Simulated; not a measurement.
**CuO2: relaxation of cell and atoms with LDA**

CuO2:

```
Cu O
1.0
     1.41261   -5.21075    0.00000
     1.41261    5.21075    0.00000
     0.00000    0.00000    4.34342
Cu O
2 4
Direct
  0.16725 0.83275 0.75000
  0.83275 0.16725 0.25000
  0.78897 0.21103 0.75000
  0.21103 0.78897 0.25000
  0.55149 0.44851 0.75000
  0.44851 0.55149 0.25000
```

The cell comes from a database or a generator and needn't be the stable form of this composition.

```json
{
 "Program": "unnamed code",
 "Task": "relaxation of cell and atoms",
 "Functional": "LDA",
 "Potentials or basis": "built-in PAW",
 "Cutoff": "420 eV (not typed: the program's choice for these potentials)",
 "k mesh": "10 × 10 × 6",
 "Occupations": "fermi-dirac, width 0.05 eV",
 "Spin": "no spin polarisation"
}
```

The relaxed volume is 8.77 Å³/atom. The relaxed cell is a = 5.093 Å, b = 5.093 Å, c = 3.699 Å, α = 90.00°, β = 90.00°, γ = 146.75°, the space group after relaxing (to 0.05 Å) is Cmcm (No. 63) and the energy gained by relaxing is 79.1 meV/atom. The ionic steps are 20. The pressure after relaxing is 0.0 GPa. The band gap on the k mesh is none (metal or under the smearing width).

The path:
| step | energy change (eV) | largest force (eV/Å) | volume (Å³) |
| --- | --- | --- | --- |
| 1 | 0.0000 | 0.7907 | 63.94 |
| 2 | -0.3315 | 0.3313 | 58.47 |
| 3 | -0.4496 | 0.2460 | 53.59 |
| 4 | -0.4614 | 0.1926 | 53.44 |
| 5 | -0.4707 | 0.0885 | 53.70 |
| 6 | -0.4737 | 0.1345 | 53.71 |
| 7 | -0.4828 | 0.0360 | 53.24 |
| 8 | -0.4891 | 0.0123 | 52.79 |
| 9 | -0.4909 | 0.0341 | 52.88 |
| 10 | -0.4980 | 0.0953 | 52.70 |
| 11 | -0.4974 | 0.0859 | 52.85 |
| 12 | -0.4998 | 0.0164 | 52.78 |
| 13 | -0.4990 | 0.0267 | 52.88 |
| 14 | -0.4993 | 0.0021 | 52.85 |
| 15 | -0.4731 | 0.0039 | 52.85 |
| 16 | -0.4761 | 0.0062 | 52.61 |
| 17 | -0.4763 | 0.0029 | 52.61 |
| 18 | -0.4745 | 0.0027 | 52.61 |
| 19 | -0.4746 | 0.0002 | 52.60 |
| 20 | -0.4745 | 0.0002 | 52.60 |

Final structure:
```cif
data_structure
_symmetry_space_group_name_H-M 'P 1'
_symmetry_Int_Tables_number 1
_cell_length_a 5.0930
_cell_length_b 5.0930
_cell_length_c 3.6986
_cell_angle_alpha 90.000
_cell_angle_beta 90.000
_cell_angle_gamma 146.751
_cell_volume 52.60
loop_
_atom_site_label
_atom_site_type_symbol
_atom_site_fract_x
_atom_site_fract_y
_atom_site_fract_z
_atom_site_occupancy
Cu1 Cu 0.15623 0.84377 0.75000 1
Cu2 Cu 0.84377 0.15623 0.25000 1
O1 O 0.79408 0.20592 0.75000 1
O2 O 0.20592 0.79408 0.25000 1
O3 O 0.52807 0.47193 0.75000 1
O4 O 0.47193 0.52807 0.25000 1
```

Levels at points of the mesh, in eV from the Fermi level:
```tsv
k point	band 28	band 29	band 30	band 31	band 32	band 33	band 34	band 35
(0.00, 0.00, 0.00)	-1.69	-1.53	-1.11	-0.72	-0.22	0.66	1.78	5.67
(0.00, 0.00, -0.50)	-2.03	-0.67	-0.67	0.26	0.26	0.28	0.28	8.49
(0.00, -0.50, 0.00)	-2.13	-1.91	-1.86	-1.28	0.07	0.14	1.97	9.72
(0.00, -0.50, -0.50)	-2.60	-1.00	-1.00	0.18	0.18	0.69	0.69	10.89
(-0.50, -0.50, 0.00)	-1.64	-1.63	-1.09	-0.46	0.21	0.62	1.93	7.64
(-0.50, -0.50, -0.50)	-2.02	-0.67	-0.67	0.45	0.45	0.50	0.50	8.90
```

Wall time 63 s on 2 threads of AMD EPYC 9R45 96-Core Processor (Zen 5), with other jobs on the host, peak memory 0.58 GiB.

Caveat: the volume moved by over 15 %; the plane-wave basis is chosen anew once the cell has moved, so the energies of steps on either side of that aren't comparable; the pressure holds a Pulay correction of +1.4 GPa for the finite cutoff; the run has no spin polarisation; semilocal functionals often make such compounds metallic where correlation or magnetic order opens a gap, which also shifts bond lengths; the PAW data sets come from PBE, with cores solved anew for the run's functional, which leaves a small shift of forces and pressure. With open d or f shells a metallic result of LDA can be an artefact of self-interaction; +U or a hybrid may open a gap.
